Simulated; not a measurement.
**ZrCH3SeCl2 (quartet): geometry optimisation**

Where does this start of ZrCH3SeCl2 (quartet) end when it is relaxed?

Computed with an electronic-structure code, Gaussian basis. Level: UKS PBE0/def2-SVP.

2 further runs of the same task are left out: 2 that didn't finish.

### 1 Starting geometry

8 atoms, charge 0, spin multiplicity 4.

Atoms are counted from 1 here; the program's logs count them from 0.

Bond lengths: Zr1–Cl2 2.268 Å, Zr1–Cl3 2.262 Å, Zr1–Se4 2.505 Å, Zr1–C5 2.999 Å, Se4–C5 1.997 Å, C5–H6 1.094 Å, C5–H7 1.096 Å, C5–H8 1.088 Å. Angles: Cl2–Zr1–Cl3 109.7°, Cl2–Zr1–Se4 107.8°, Cl2–Zr1–C5 87.3°, Cl3–Zr1–Se4 110.1°, Cl3–Zr1–C5 84.9°, Se4–Zr1–C5 41.3°, Zr1–Se4–C5 82.7°, Zr1–C5–Se4 56.0°, Zr1–C5–H6 82.1°, Zr1–C5–H7 74.5°, Zr1–C5–H8 163.2°, Se4–C5–H6 108.5°, Se4–C5–H7 108.8°, Se4–C5–H8 107.9°, H6–C5–H7 111.6°, H6–C5–H8 110.0°, H7–C5–H8 109.9°.

Coordinates:

```csv
atom,x (Å),y (Å),z (Å)
Zr1,-0.68343,0.15160,-0.78540
Cl2,-2.13486,0.24524,0.95500
Cl3,-1.25205,1.69703,-2.33662
Se4,1.61090,0.62432,0.10280
C5,0.80537,2.40285,0.52231
H6,0.56783,2.90693,-0.41927
H7,-0.09033,2.24985,1.13495
H8,1.54080,2.98130,1.07821
```

The start is a generated structure. Sticks and bond lists go by distance. No spin-orbit coupling is included. Elements past krypton take def2 core potentials. 

### 2 Relaxation

The input, in.yaml:

```yaml
crystal:
  periodic: [false, false, false]
  atoms:
    - {symbol: Zr, position_ang: [-0.683430, 0.151600, -0.785400]}
    - {symbol: Cl, position_ang: [-2.134860, 0.245240, 0.955000]}
    - {symbol: Cl, position_ang: [-1.252050, 1.697030, -2.336620]}
    - {symbol: Se, position_ang: [1.610900, 0.624320, 0.102800]}
    - {symbol: C, position_ang: [0.805370, 2.402850, 0.522310]}
    - {symbol: H, position_ang: [0.567830, 2.906930, -0.419270]}
    - {symbol: H, position_ang: [-0.090330, 2.249850, 1.134950]}
    - {symbol: H, position_ang: [1.540800, 2.981300, 1.078210]}
basis:
  gaussian: {orbitals: def2-SVP}
magnetization: {spin_polarized: true, initial_magnetization: 3}
hamiltonian: {xc: pbe0}
relax: {f_tol: 0.01, max_steps: 150}
```

Run with:

```console
$ dft run in.yaml --threads 2 --pin off --events-out ev --progress --plain --max-ram 34560MiB --backend cuda --devices 0, --max-vram 37GiB
```

What it wrote:

```text
Functional definition: PBE0
  name "PBE0"
  cite "Adamo & Barone, J. Chem. Phys. 110, 6158 (1999) doi:10.1063/1.478522"
  cite "Perdew, Burke & Ernzerhof, Phys. Rev. Lett. 77, 3865 (1996) doi:10.1103/PhysRevLett.77.3865"
  parent pbe
  parameter a = 0.25
  parameter kappa = 0.804
  parameter beta = 0.06672455060314922
  exchange = (1 - a)*pbe_x(kappa = kappa, mu = beta*pi^2/3) + a*exact_x
  correlation = pbe_c(beta = beta)
1349 factors; integrals over basis functions are off by at most 2.5e-4 eV
mean field evaluation 1: about -92723.1464 eV, gradient 3.1e1 eV
mean field evaluation 2: about -92716.0344 eV, gradient 4.5e1 eV
mean field evaluation 4: about -92728.1543 eV, gradient 1.5e0 eV
mean field evaluation 8: about -92728.2051 eV, gradient 4.3e-1 eV
mean field evaluation 16: about -92728.2066 eV, gradient 1.3e-3 eV
mean field evaluation 32: about -92728.2066 eV, gradient 2.8e-5 eV
mean field -92728.20661203 eV, -3407.6987395563 hartree, gradient 2.8e-6 eV, S^2 3.756104; 6 other end points of the search recorded, 0 dependent functions left out
the calculation of the forces begins
reference -92728.20666432 eV, -3407.6987414779 hartree; 46, 43 occupied and 82, 85 virtual orbitals, 1349 factors
relax step   1: F+E_penalty+E_count = -92728.20661203 eV  Δ(F+E_penalty+E_count) = +0.000e0 eV  max|allowed force component| = 1.951e0 eV/Å  Δτ_max = 0.0000 Å  (124 SCF iters, accepted)
these checks for a lower state are left out or cut short: starts, cluster_reference, orbital_swaps, neighbouring_geometries, increment
1349 factors; integrals over basis functions are off by at most 2.6e-4 eV
mean field -92728.83178711 eV, -3407.7217143164 hartree, gradient 2.4e-5 eV, S^2 3.756282; 0 other end points of the search recorded, 0 dependent functions left out
the calculation of the forces begins
reference -92728.83183937 eV, -3407.7217162372 hartree; 46, 43 occupied and 82, 85 virtual orbitals, 1349 factors
relax step   2: F+E_penalty+E_count = -92728.83178711 eV  Δ(F+E_penalty+E_count) = -6.252e-1 eV  max|allowed force component| = 5.861e-1 eV/Å  Δτ_max = 0.1945 Å  (64 SCF iters, accepted)
these checks for a lower state are left out or cut short: starts, cluster_reference, orbital_swaps, neighbouring_geometries, increment
1349 factors; integrals over basis functions are off by at most 2.5e-4 eV
mean field evaluation 64: about -92729.0402 eV, gradient 1.3e-5 eV
mean field -92729.04018097 eV, -3407.7293726497 hartree, gradient 1.3e-5 eV, S^2 3.756384; 0 other end points of the search recorded, 0 dependent functions left out
the calculation of the forces begins
reference -92729.04023303 eV, -3407.7293745630 hartree; 46, 43 occupied and 82, 85 virtual orbitals, 1349 factors
relax step   3: F+E_penalty+E_count = -92729.04018097 eV  Δ(F+E_penalty+E_count) = -2.084e-1 eV  max|allowed force component| = 4.219e-1 eV/Å  Δτ_max = 0.1949 Å  (58 SCF iters, accepted)
these checks for a lower state are left out or cut short: starts, cluster_reference, orbital_swaps, neighbouring_geometries, increment
1349 factors; integrals over basis functions are off by at most 2.7e-4 eV
mean field -92729.18712616 eV, -3407.7347727860 hartree, gradient 1.5e-5 eV, S^2 3.756291; 0 other end points of the search recorded, 0 dependent functions left out
the calculation of the forces begins
reference -92729.18717834 eV, -3407.7347747033 hartree; 46, 43 occupied and 82, 85 virtual orbitals, 1349 factors
relax step   4: F+E_penalty+E_count = -92729.18712616 eV  Δ(F+E_penalty+E_count) = -1.469e-1 eV  max|allowed force component| = 2.230e-1 eV/Å  Δτ_max = 0.1950 Å  (53 SCF iters, accepted)
these checks for a lower state are left out or cut short: starts, cluster_reference, orbital_swaps, neighbouring_geometries, increment
1349 factors; integrals over basis functions are off by at most 2.9e-4 eV
mean field -92729.26373233 eV, -3407.7375880106 hartree, gradient 1.6e-5 eV, S^2 3.756182; 0 other end points of the search recorded, 0 dependent functions left out
the calculation of the forces begins
reference -92729.26378447 eV, -3407.7375899266 hartree; 46, 43 occupied and 82, 85 virtual orbitals, 1349 factors
relax step   5: F+E_penalty+E_count = -92729.26373233 eV  Δ(F+E_penalty+E_count) = -7.661e-2 eV  max|allowed force component| = 2.778e-1 eV/Å  Δτ_max = 0.1946 Å  (52 SCF iters, accepted)
these checks for a lower state are left out or cut short: starts, cluster_reference, orbital_swaps, neighbouring_geometries, increment
1349 factors; integrals over basis functions are off by at most 2.9e-4 eV
mean field -92729.28957039 eV, -3407.7385375419 hartree, gradient 4.7e-5 eV, S^2 3.756303; 0 other end points of the search recorded, 0 dependent functions left out
the calculation of the forces begins
reference -92729.28962338 eV, -3407.7385394892 hartree; 46, 43 occupied and 82, 85 virtual orbitals, 1349 factors
relax step   6: F+E_penalty+E_count = -92729.28957039 eV  Δ(F+E_penalty+E_count) = -2.584e-2 eV  max|allowed force component| = 3.384e-1 eV/Å  Δτ_max = 0.2000 Å  (46 SCF iters, accepted)
these checks for a lower state are left out or cut short: starts, cluster_reference, orbital_swaps, neighbouring_geometries, increment
1349 factors; integrals over basis functions are off by at most 2.9e-4 eV
mean field evaluation 96: about -92729.3005 eV, gradient 3.1e-5 eV
mean field -92729.30048506 eV, -3407.7389386487 hartree, gradient 3.1e-5 eV, S^2 3.756402; 0 other end points of the search recorded, 0 dependent functions left out
the calculation of the forces begins
reference -92729.30053813 eV, -3407.7389405988 hartree; 46, 43 occupied and 82, 85 virtual orbitals, 1349 factors
relax step   7: F+E_penalty+E_count = -92729.30048506 eV  Δ(F+E_penalty+E_count) = -1.091e-2 eV  max|allowed force component| = 3.107e-1 eV/Å  Δτ_max = 0.1207 Å  (51 SCF iters, accepted)
these checks for a lower state are left out or cut short: starts, cluster_reference, orbital_swaps, neighbouring_geometries, increment
1349 factors; integrals over basis functions are off by at most 2.9e-4 eV
mean field -92729.31553673 eV, -3407.7394917873 hartree, gradient 3.8e-5 eV, S^2 3.756541; 0 other end points of the search recorded, 0 dependent functions left out
the calculation of the forces begins
reference -92729.31559065 eV, -3407.7394937689 hartree; 46, 43 occupied and 82, 85 virtual orbitals, 1349 factors
relax step   8: F+E_penalty+E_count = -92729.31553673 eV  Δ(F+E_penalty+E_count) = -1.505e-2 eV  max|allowed force component| = 2.643e-1 eV/Å  Δτ_max = 0.1844 Å  (50 SCF iters, accepted)
these checks for a lower state are left out or cut short: starts, cluster_reference, orbital_swaps, neighbouring_geometries, increment
1349 factors; integrals over basis functions are off by at most 2.9e-4 eV
mean field -92729.32447095 eV, -3407.7398201137 hartree, gradient 2.0e-5 eV, S^2 3.756604; 0 other end points of the search recorded, 0 dependent functions left out
the calculation of the forces begins
reference -92729.32452538 eV, -3407.7398221141 hartree; 46, 43 occupied and 82, 85 virtual orbitals, 1349 factors
relax step   9: F+E_penalty+E_count = -92729.32447095 eV  Δ(F+E_penalty+E_count) = -8.934e-3 eV  max|allowed force component| = 1.906e-1 eV/Å  Δτ_max = 0.0833 Å  (47 SCF iters, accepted)
these checks for a lower state are left out or cut short: starts, cluster_reference, orbital_swaps, neighbouring_geometries, increment
1349 factors; integrals over basis functions are off by at most 2.9e-4 eV
mean field -92729.32937938 eV, -3407.7400004951 hartree, gradient 1.8e-5 eV, S^2 3.756634; 0 other end points of the search recorded, 0 dependent functions left out
the calculation of the forces begins
reference -92729.32943420 eV, -3407.7400025097 hartree; 46, 43 occupied and 82, 85 virtual orbitals, 1349 factors
relax step  10: F+E_penalty+E_count = -92729.32937938 eV  Δ(F+E_penalty+E_count) = -4.908e-3 eV  max|allowed force component| = 2.491e-2 eV/Å  Δτ_max = 0.0692 Å  (51 SCF iters, accepted)
these checks for a lower state are left out or cut short: starts, cluster_reference, orbital_swaps, neighbouring_geometries, increment
1349 factors; integrals over basis functions are off by at most 2.9e-4 eV
mean field -92729.32975897 eV, -3407.7400144449 hartree, gradient 1.3e-5 eV, S^2 3.756655; 0 other end points of the search recorded, 0 dependent functions left out
the calculation of the forces begins
reference -92729.32981397 eV, -3407.7400164661 hartree; 46, 43 occupied and 82, 85 virtual orbitals, 1349 factors
relax step  11: F+E_penalty+E_count = -92729.32975897 eV  Δ(F+E_penalty+E_count) = -3.796e-4 eV  max|allowed force component| = 1.447e-2 eV/Å  Δτ_max = 0.0384 Å  (51 SCF iters, accepted)
these checks for a lower state are left out or cut short: starts, cluster_reference, orbital_swaps, neighbouring_geometries, increment
1349 factors; integrals over basis functions are off by at most 2.9e-4 eV
mean field evaluation 128: about -92729.3298 eV, gradient 6.0e-4 eV
mean field -92729.32981306 eV, -3407.7400164327 hartree, gradient 2.2e-5 eV, S^2 3.756651; 0 other end points of the search recorded, 0 dependent functions left out
the calculation of the forces begins
reference -92729.32986804 eV, -3407.7400184530 hartree; 46, 43 occupied and 82, 85 virtual orbitals, 1349 factors
relax step  12: F+E_penalty+E_count = -92729.32981306 eV  Δ(F+E_penalty+E_count) = -5.409e-5 eV  max|allowed force component| = 5.815e-3 eV/Å  Δτ_max = 0.0057 Å  (46 SCF iters, accepted)
1349 factors; integrals over basis functions are off by at most 2.9e-4 eV
mean field evaluation 160: about -92728.7175 eV, gradient 3.0e0 eV
mean field -92729.32981306 eV, -3407.7400164327 hartree, gradient 2.2e-5 eV, S^2 3.756651; 7 other end points of the search recorded, 0 dependent functions left out
the calculation of the forces begins
reference -92729.32986804 eV, -3407.7400184530 hartree; 46, 43 occupied and 82, 85 virtual orbitals, 1349 factors
Total energy: -92729.32986804 eV, -3407.7400184530 hartree
Atom 0 at    -1.281356     0.240478    -0.904690 Å, force     0.001742    -0.000694    -0.000324 eV/Å
Atom 1 at    -2.532073    -0.727283     0.865465 Å, force    -0.000194     0.000122     0.000670 eV/Å
Atom 2 at    -1.410487     0.918637    -3.175746 Å, force     0.000062     0.000431    -0.000708 eV/Å
Atom 3 at     1.209311     0.914908     0.055897 Å, force    -0.002461     0.000702     0.001781 eV/Å
Atom 4 at     1.122693     2.730546     0.763733 Å, force    -0.000232     0.004975    -0.005815 eV/Å
Atom 5 at     0.831855     3.397815    -0.062169 Å, force    -0.000752    -0.001605     0.001337 eV/Å
Atom 6 at     0.330188     2.762890     1.526396 Å, force     0.002377    -0.001851     0.001180 eV/Å
Atom 7 at     2.094099     3.021129     1.183094 Å, force    -0.000542    -0.002080     0.001878 eV/Å
Dipole moment:     0.803070     0.593124     0.459734 e Å
```

It took 51 s on 1 × NVIDIA H100 80GB HBM3 with 2 threads of AMD EPYC 7R13 (Zen 3), shared host; peak host memory 7.2 GiB.

Step by step:

| step | energy from step 1 (eV) | largest force component (eV/Å) |
| --- | --- | --- |
| 1 | 0.0000 | 1.9508 |
| 2 | -0.6252 | 0.5861 |
| 3 | -0.8336 | 0.4219 |
| 4 | -0.9805 | 0.2230 |
| 5 | -1.0571 | 0.2778 |
| 6 | -1.0830 | 0.3384 |
| 7 | -1.0939 | 0.3107 |
| 8 | -1.1089 | 0.2643 |
| 9 | -1.1179 | 0.1906 |
| 10 | -1.1228 | 0.0249 |
| 11 | -1.1231 | 0.0145 |
| 12 | -1.1232 | 0.0058 |

Distances of close pairs at the start and the end, largest changes first:

```csv
bond,before (Å),after (Å),change (Å)
Zr1–C5,2.999,3.842,+0.843
Zr1–Se4,2.505,2.753,+0.248
Zr1–Cl3,2.262,2.374,+0.111
Zr1–Cl2,2.268,2.374,+0.106
Se4–C5,1.997,1.951,-0.046
C5–H8,1.088,1.097,+0.009
C5–H6,1.094,1.101,+0.007
C5–H7,1.096,1.100,+0.004
```

Mulliken charges at the end point, from the report:

```
atom  value (e)
 Zr1       0.40
 Cl2      -0.29
 Cl3      -0.29
 Se4       0.05
  C5      -0.23
  H6       0.13
  H7       0.13
  H8       0.11
```

At the end: Bond lengths: Zr1–Cl2 2.374 Å, Zr1–Cl3 2.374 Å, Zr1–Se4 2.753 Å, Se4–C5 1.951 Å, C5–H6 1.101 Å, C5–H7 1.100 Å, C5–H8 1.097 Å. Angles: Cl2–Zr1–Cl3 143.3°, Cl2–Zr1–Se4 108.4°, Cl3–Zr1–Se4 108.2°, Zr1–Se4–C5 108.3°, Se4–C5–H6 107.7°, Se4–C5–H7 108.1°, Se4–C5–H8 110.2°, H6–C5–H7 108.2°, H6–C5–H8 111.1°, H7–C5–H8 111.4°.

### 3 Summary of results

| quantity | value |
| --- | --- |
| steps | 12 |
| energy gained | 1.123 eV |
| shift from the start (rms) | 0.765 Å |
| total energy | -92729.3299 eV |
| dipole moment | 5.28 D |
| ⟨S²⟩ | 3.757 |

In words: By distance, Zr1–C5 opened. Zr1–C5 went from 2.999 to 3.842 Å. No vibrations were run, so this is a stationary point, not a proven minimum, and this spin need not be the ground state's.
